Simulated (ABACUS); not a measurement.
# BiTe (Fm-3m) in ABACUS: further runs

The runs below take BiTe through equation of state, with PBE.

All numbers are computed with ABACUS 3.10.1; they aren't measurements. Logs are shortened: lines on timing, memory, paths and dates and some standing lists are left out, and cuts for length are marked.

## (1) The crystal as given

It takes space group Fm-3m (No. 225, cubic). The conventional cell has a = 6.470 Å, b = 6.470 Å, c = 6.470 Å, α = 90.00°, β = 90.00°, γ = 90.00°. Bi (site symmetry m-3m) has 6 Te at 3.23 Å as nearest neighbours. Around Te (site symmetry m-3m) lie 6 Bi at 3.23 Å.

## (2) Equation of state, PBE, 31.82 Å³/atom (volume scaled by 0.94)

INPUT

```
INPUT_PARAMETERS
suffix              BiTe
calculation         scf
basis_type          lcao
pseudo_dir          ./
orbital_dir         ./
symmetry            1
dft_functional      pbe
ecutwfc             100
pseudo_rcut         10
nspin               1
nbands              18
ks_solver           genelpa
smearing_method     fd
smearing_sigma      0.00367493
scf_thr             1e-07
scf_nmax            100
mixing_type         broyden
mixing_beta         0.7
cal_force           1
cal_stress          1
out_mul             1
```

STRU

```
ATOMIC_SPECIES
Bi 208.9804 Bi.upf
Te 127.6000 Te.upf

NUMERICAL_ORBITAL
Bi_confined-atom_8au_1s1p1d.orb
Te_confined-atom_8au_1s1p1d.orb

LATTICE_CONSTANT
1.8897261246

LATTICE_VECTORS
0.0000000000 3.1689610617 3.1689610617
3.1689610617 0.0000000000 3.1689610617
3.1689610617 3.1689610617 0.0000000000

ATOMIC_POSITIONS
Direct

Bi
0.0
1
0.0000000000 0.0000000000 0.0000000000 1 1 1

Te
0.0
1
0.5000000000 0.5000000000 0.5000000000 1 1 1
```

KPT

```
K_POINTS
0
Gamma
7 7 7 0 0 0
```

Potentials or basis: PseudoDojo NC SR 0.4.1 PBE standard, SZ LCAO (the cutoffs set its grid).

Launch:

```sh
$ OMP_NUM_THREADS=1 mpirun -np 4 abacus > log
```

running log:

```text
ABACUS v3.10.1

               Atomic-orbital Based Ab-initio Computation at UStc

 ------------------------------------------------------------------------------------

 READING GENERAL INFORMATION
                           global_out_dir = OUT.BiTe/
                           global_in_card = INPUT
                               pseudo_dir = ./
                              orbital_dir = ./
                                    DSIZE = 4
                                    GSIZE = 1

 READING UNITCELL INFORMATION
                                    ntype = 2
                  lattice constant (Bohr) = 1.88973
              lattice constant (Angstrom) = 1

 READING ATOM TYPE 1
                               atom label = Bi
                      L=0, number of zeta = 1
                      L=1, number of zeta = 1
                      L=2, number of zeta = 1
             number of atom for this type = 1

 READING ATOM TYPE 2
                               atom label = Te
                      L=0, number of zeta = 1
                      L=1, number of zeta = 1
                      L=2, number of zeta = 1
             number of atom for this type = 1

                        TOTAL ATOM NUMBER = 2
DIRECT COORDINATES
    atom                   x                   y                   z     mag                  vx                  vy                  vz
taud_Bi1            0.0000000000        0.0000000000        0.0000000000  0.0000        0.0000000000        0.0000000000        0.0000000000
taud_Te1            0.5000000000        0.5000000000        0.5000000000  0.0000        0.0000000000        0.0000000000        0.0000000000

                          Volume (Bohr^3) = 429.514
                             Volume (A^3) = 63.6473

 Lattice vectors: (Cartesian coordinate: in unit of a_0)
                   +0            +3.16896            +3.16896
             +3.16896                  +0            +3.16896
             +3.16896            +3.16896                  +0
 Reciprocal vectors: (Cartesian coordinate: in unit of 2 pi/a_0)
             -0.15778            +0.15778            +0.15778
             +0.15778            -0.15778            +0.15778
             +0.15778            +0.15778            -0.15778
 The esolver type has been set to : ksdft_lcao

                PAO radial cut off (Bohr) = 10

 Read in pseudopotential file is Bi.upf
                     pseudopotential type = NC
          exchange-correlation functional = PBE
                 nonlocal core correction = 1
                        valence electrons = 15
                                     lmax = 2
                           number of zeta = 3
                     number of projectors = 6
                           L of projector = 0
                           L of projector = 0
                           L of projector = 1
                           L of projector = 1
[... 177 lines left out ...]
              searching radius is (Bohr)) = 21.1
         searching radius unit is (Bohr)) = 1.89
                         PeriodicBoundary = 1
                        Radius(unit:lat0) = 11.2
                                   glayer = [ 5, 5, 5 ]
                             glayer_minus = [ 4, 4, 4 ]

Find the coordinate range of the input atom(unit:lat0).
                                  min_tau = [ -25.4, -25.4, -25.4 ]
                                  max_tau = [ 28.5, 28.5, 28.5 ]
                                BoxNumber = [ 9, 9, 9 ]

 SETUP EXTENDED REAL SPACE GRID FOR GRID INTEGRATION
                          real space grid = [ 54, 54, 54 ]
                 big cell numbers in grid = [ 27, 27, 27 ]
             meshcell numbers in big cell = [ 2, 2, 2 ]
                        extended fft grid = [ 32, 32, 32 ]
                dimension of extened grid = [ 92, 92, 92 ]
                            UnitCellTotal = 125
              Atom number in sub-FFT-grid = 2
    Local orbitals number in sub-FFT-grid = 18
                                ParaV.nnr = 4863
                                 init_chg = atomic

 LCAO ALGORITHM --------------- ION=   1  ELEC=   1--------------------------------

 Density error is 0.014955127119
----------------------------------------------------------
     Energy           Rydberg                 eV
----------------------------------------------------------
 E_KohnSham     -373.7442292012      -5085.0511117544
 E_Harris       -373.0522018969      -5075.6355972440
 E_Fermi        0.8398945770         11.4273519661
----------------------------------------------------------
[... 58 lines left out ...]
 Density error is 1.63213977081e-08
----------------------------------------------------------
     Energy           Rydberg                 eV
----------------------------------------------------------
 E_KohnSham     -373.7458977551      -5085.0738135953
 E_KS(sigma->0) -373.7452795197      -5085.0654020701
 E_Harris       -373.7458976745      -5085.0738124985
 E_band         -23.5193423520       -319.9970692005
 E_one_elec     -138.2382778128      -1880.8282599610
 E_Hartree      85.0274645475        1156.8580043396
 E_xc           -92.7301583460       -1261.6585299475
 E_Ewald        -227.8036896730      -3099.4282049759
 E_entropy(-TS) -0.0012364710        -0.0168230505
 E_descf        0.0000000000         0.0000000000
 E_exx          0.0000000000         0.0000000000
 E_Fermi        0.8439485366         11.4825089162
----------------------------------------------------------

 charge density convergence is achieved
 final etot is -5085.0738136 eV
 EFERMI = 11.482508916 eV

 STATE ENERGY(eV) AND OCCUPATIONS    NSPIN == 1
 1/20 kpoint (Cartesian) = 0.0000 0.0000 0.0000 (1830 pws)
       1       -25.9086     0.00583090
       2       -25.9086     0.00583090
       3       -25.8963     0.00583090
       4       -25.8963     0.00583090
       5       -25.8963     0.00583090
       6       -11.8250     0.00583090
[... 98 lines left out ...]
       5       -25.8959       0.139942
       6       -11.8351       0.139942
[... 10 lines left out ...]
      17        13.4993    4.25054e-19
      18        13.5388    1.92690e-19

[... levels at 14 further k points ...]

 correction force for each atom along direction 1 is 8.18193e-17
 correction force for each atom along direction 2 is 3.10414e-14
 correction force for each atom along direction 3 is 4.02242e-14
------------------------------------------------------------------------------------------
 TOTAL-FORCE (eV/Angstrom)
------------------------------------------------------------------------------------------
                       Bi1         0.0000000000         0.0000000000         0.0000000000
                       Te1         0.0000000000         0.0000000000         0.0000000000
------------------------------------------------------------------------------------------

----------------------------------------------------------------
 TOTAL-STRESS (KBAR)
----------------------------------------------------------------
       109.6368215935        -0.0000000000        -0.0000000000
        -0.0000000000       109.6368215935         0.0000000000
        -0.0000000000         0.0000000000       109.6368215935
----------------------------------------------------------------
 TOTAL-PRESSURE: 109.636822 KBAR

 --------------------------------------------
 !FINAL_ETOT_IS -5085.0738135953206438 eV
 --------------------------------------------
```

mulliken.txt:

```text
 0
CALCULATE THE MULLIkEN ANALYSIS FOR EACH ATOM
 Total charge:	31
Decomposed Mulliken populations
[... 28 lines left out ...]
px                                     0              1.2340
py                                     0              1.5890
SUM OVER M                                            4.1949
SUM OVER M+Zeta                                       4.1949

dz^2                                   0              1.9999
dxz                                    0              2.0000
dyz                                    0              2.0000
dx^2-y^2                               0              1.9999
dxy                                    0              2.0000
SUM OVER M                                            9.9997
SUM OVER M+Zeta                                       9.9997

SUM OVER M+Zeta+L                                    16.1386

Total Charge on atom:                 Te             16.1386
```

It took 2.9 s on 4 MPI ranks of AMD EPYC 7B13 (Zen 3), shared host; peak memory 0.36 GiB.

The run converged, but some of its settings lie outside the range that counts as converged, so its numbers aren't taken as properties of the crystal.

What came out:

| Property | Result |
| --- | --- |
| Free energy | -5085.0738 eV |
| Pressure | 11.0 GPa |
| Band gap on the k mesh | none (metal or under the smearing width) |
| Mulliken charges | Bi +0.14; Te -0.14 e |

Caveat: the atomic orbitals were generated for these runs and aren't a published set; Mulliken charges move with the basis; spin-orbit coupling is left out, which moves the levels of the heavy elements; the basis of atomic orbitals isn't converged, which shifts pressures, moduli and gaps.

## (3) Equation of state, PBE, 32.50 Å³/atom (volume scaled by 0.96)

INPUT is that of step 2.

Edit STRU of step 2 so:

```diff
@@ -12,5 +12,5 @@
 LATTICE_VECTORS
-0.0000000000 3.1689610617 3.1689610617
-3.1689610617 0.0000000000 3.1689610617
-3.1689610617 3.1689610617 0.0000000000
+0.0000000000 3.1912784242 3.1912784242
+3.1912784242 0.0000000000 3.1912784242
+3.1912784242 3.1912784242 0.0000000000
```

KPT is that of step 2.

Potentials or basis: PseudoDojo NC SR 0.4.1 PBE standard, SZ LCAO (the cutoffs set its grid).

Launch:

```sh
$ OMP_NUM_THREADS=1 mpirun -np 4 abacus > log
```

Wall time 2.7 s (4 MPI ranks of AMD EPYC 7B13 (Zen 3), shared host); peak memory 0.4 GiB.

These settings aren't checked as converged: the numbers below hold their error.

Results:

```
Free energy            : -5085.1586 eV
Pressure               : 9.1 GPa
Band gap on the k mesh : none (metal or under the smearing width)
Mulliken charges       : Bi +0.14; Te -0.14 e
```

Caveat: the atomic orbitals were generated for these runs and aren't a published set; Mulliken charges move with the basis; spin-orbit coupling is left out, which moves the levels of the heavy elements; the basis of atomic orbitals isn't converged, which shifts pressures, moduli and gaps.

## (4) Equation of state, PBE, 33.18 Å³/atom (volume scaled by 0.98)

INPUT is that of step 3.

Edit STRU of step 3 so:

```diff
@@ -12,5 +12,5 @@
 LATTICE_VECTORS
-0.0000000000 3.1912784242 3.1912784242
-3.1912784242 0.0000000000 3.1912784242
-3.1912784242 3.1912784242 0.0000000000
+0.0000000000 3.2132879364 3.2132879364
+3.2132879364 0.0000000000 3.2132879364
+3.2132879364 3.2132879364 0.0000000000
```

KPT is that of step 3.

Launch:

```sh
$ OMP_NUM_THREADS=1 mpirun -np 4 abacus > log
```

It took 2.6 s on 4 MPI ranks of AMD EPYC 7B13 (Zen 3), shared host; peak memory 0.4 GiB.

These settings aren't checked as converged: the numbers below hold their error.

What came out:

* Free energy: -5085.2286 eV
* Pressure: 7.5 GPa
* Band gap on the k mesh: none (metal or under the smearing width)
* Mulliken charges: Bi +0.15; Te -0.15 e

Caveat: the atomic orbitals were generated for these runs and aren't a published set; Mulliken charges move with the basis; spin-orbit coupling is left out, which moves the levels of the heavy elements; the basis of atomic orbitals isn't converged, which shifts pressures, moduli and gaps.

## (5) Equation of state, PBE, 33.86 Å³/atom

INPUT is that of step 4.

Edit STRU of step 4 so:

```diff
@@ -12,5 +12,5 @@
 LATTICE_VECTORS
-0.0000000000 3.2132879364 3.2132879364
-3.2132879364 0.0000000000 3.2132879364
-3.2132879364 3.2132879364 0.0000000000
+0.0000000000 3.2350000000 3.2350000000
+3.2350000000 0.0000000000 3.2350000000
+3.2350000000 3.2350000000 0.0000000000
```

KPT is that of step 4.

Launch:

```sh
$ OMP_NUM_THREADS=1 mpirun -np 4 abacus > log
```

Run time: 2.7 s. Hardware: 4 MPI ranks of AMD EPYC 7B13 (Zen 3), shared host; peak memory 0.4 GiB.

The run converged, but some of its settings lie outside the range that counts as converged, so its numbers aren't taken as properties of the crystal.

What came out:

```
Free energy            : -5085.2850 eV
Pressure               : 6.0 GPa
Band gap on the k mesh : none (metal or under the smearing width)
Mulliken charges       : Bi +0.15; Te -0.15 e
```

Caveat: the atomic orbitals were generated for these runs and aren't a published set; Mulliken charges move with the basis; spin-orbit coupling is left out, which moves the levels of the heavy elements; the basis of atomic orbitals isn't converged, which shifts pressures, moduli and gaps.

## (6) Equation of state, PBE, 34.53 Å³/atom (volume scaled by 1.02)

INPUT is that of step 5.

Edit STRU of step 5 so:

```diff
@@ -12,5 +12,5 @@
 LATTICE_VECTORS
-0.0000000000 3.2350000000 3.2350000000
-3.2350000000 0.0000000000 3.2350000000
-3.2350000000 3.2350000000 0.0000000000
+0.0000000000 3.2564244654 3.2564244654
+3.2564244654 0.0000000000 3.2564244654
+3.2564244654 3.2564244654 0.0000000000
```

KPT is that of step 5.

Potentials or basis: PseudoDojo NC SR 0.4.1 PBE standard, SZ LCAO (the cutoffs set its grid).

Launch:

```sh
$ OMP_NUM_THREADS=1 mpirun -np 4 abacus > log
```

It took 2.9 s on 4 MPI ranks of AMD EPYC 7B13 (Zen 3), shared host; peak memory 0.36 GiB.

These settings aren't checked as converged: the numbers below hold their error.

Results:

```yaml
Free_energy: -5085.3298 eV
Pressure: 4.6 GPa
Band_gap_on_the_k_mesh: none (metal or under the smearing width)
Mulliken_charges: Bi +0.16; Te -0.16 e
```

Caveat: the atomic orbitals were generated for these runs and aren't a published set; Mulliken charges move with the basis; spin-orbit coupling is left out, which moves the levels of the heavy elements; the basis of atomic orbitals isn't converged, which shifts pressures, moduli and gaps.

## (7) Equation of state, PBE, 35.21 Å³/atom (volume scaled by 1.04)

INPUT is that of step 6.

Edit STRU of step 6 so:

```diff
@@ -12,5 +12,5 @@
 LATTICE_VECTORS
-0.0000000000 3.2564244654 3.2564244654
-3.2564244654 0.0000000000 3.2564244654
-3.2564244654 3.2564244654 0.0000000000
+0.0000000000 3.2775706714 3.2775706714
+3.2775706714 0.0000000000 3.2775706714
+3.2775706714 3.2775706714 0.0000000000
```

KPT is that of step 6.

Launch:

```sh
$ OMP_NUM_THREADS=1 mpirun -np 4 abacus > log
```

Wall time 2.6 s (4 MPI ranks of AMD EPYC 7B13 (Zen 3), shared host); peak memory 0.4 GiB.

These settings aren't checked as converged: the numbers below hold their error.

What came out:

```yaml
Free_energy: -5085.3638 eV
Pressure: 3.4 GPa
Band_gap_on_the_k_mesh: none (metal or under the smearing width)
Mulliken_charges: Bi +0.16; Te -0.16 e
```

Caveat: the atomic orbitals were generated for these runs and aren't a published set; Mulliken charges move with the basis; spin-orbit coupling is left out, which moves the levels of the heavy elements; the basis of atomic orbitals isn't converged, which shifts pressures, moduli and gaps.

## (8) Equation of state, PBE, 35.89 Å³/atom (volume scaled by 1.06)

INPUT is that of step 7.

Edit STRU of step 7 so:

```diff
@@ -12,5 +12,5 @@
 LATTICE_VECTORS
-0.0000000000 3.2775706714 3.2775706714
-3.2775706714 0.0000000000 3.2775706714
-3.2775706714 3.2775706714 0.0000000000
+0.0000000000 3.2984474805 3.2984474805
+3.2984474805 0.0000000000 3.2984474805
+3.2984474805 3.2984474805 0.0000000000
```

KPT is that of step 7.

Launch:

```sh
$ OMP_NUM_THREADS=1 mpirun -np 4 abacus > log
```

Wall time 2.8 s (4 MPI ranks of AMD EPYC 7B13 (Zen 3), shared host); peak memory 0.4 GiB.

These settings aren't checked as converged: the numbers below hold their error.

What came out:

```yaml
Free_energy: -5085.3876 eV
Pressure: 2.3 GPa
Band_gap_on_the_k_mesh: none (metal or under the smearing width)
Mulliken_charges: Bi +0.16; Te -0.16 e
```

Caveat: the atomic orbitals were generated for these runs and aren't a published set; Mulliken charges move with the basis; spin-orbit coupling is left out, which moves the levels of the heavy elements; the basis of atomic orbitals isn't converged, which shifts pressures, moduli and gaps.

## (9) Equation of state, PBE

Potentials or basis: PseudoDojo NC SR 0.4.1 PBE standard, SZ LCAO (the cutoffs set its grid).

No new run: the results of the series are fitted here.

The run converged, but some of its settings lie outside the range that counts as converged, so its numbers aren't taken as properties of the crystal.

Results:

```
Equilibrium volume : 37.56 Å³/atom (rough: see the caveat)
Bulk modulus       : 46 GPa (rough)
```

Caveat: the atomic orbitals were generated for these runs and aren't a published set; the minimum lies near or beyond the end of the volumes run; spin-orbit coupling is left out, which moves the levels of the heavy elements; the basis of atomic orbitals isn't converged, which shifts pressures, moduli and gaps.
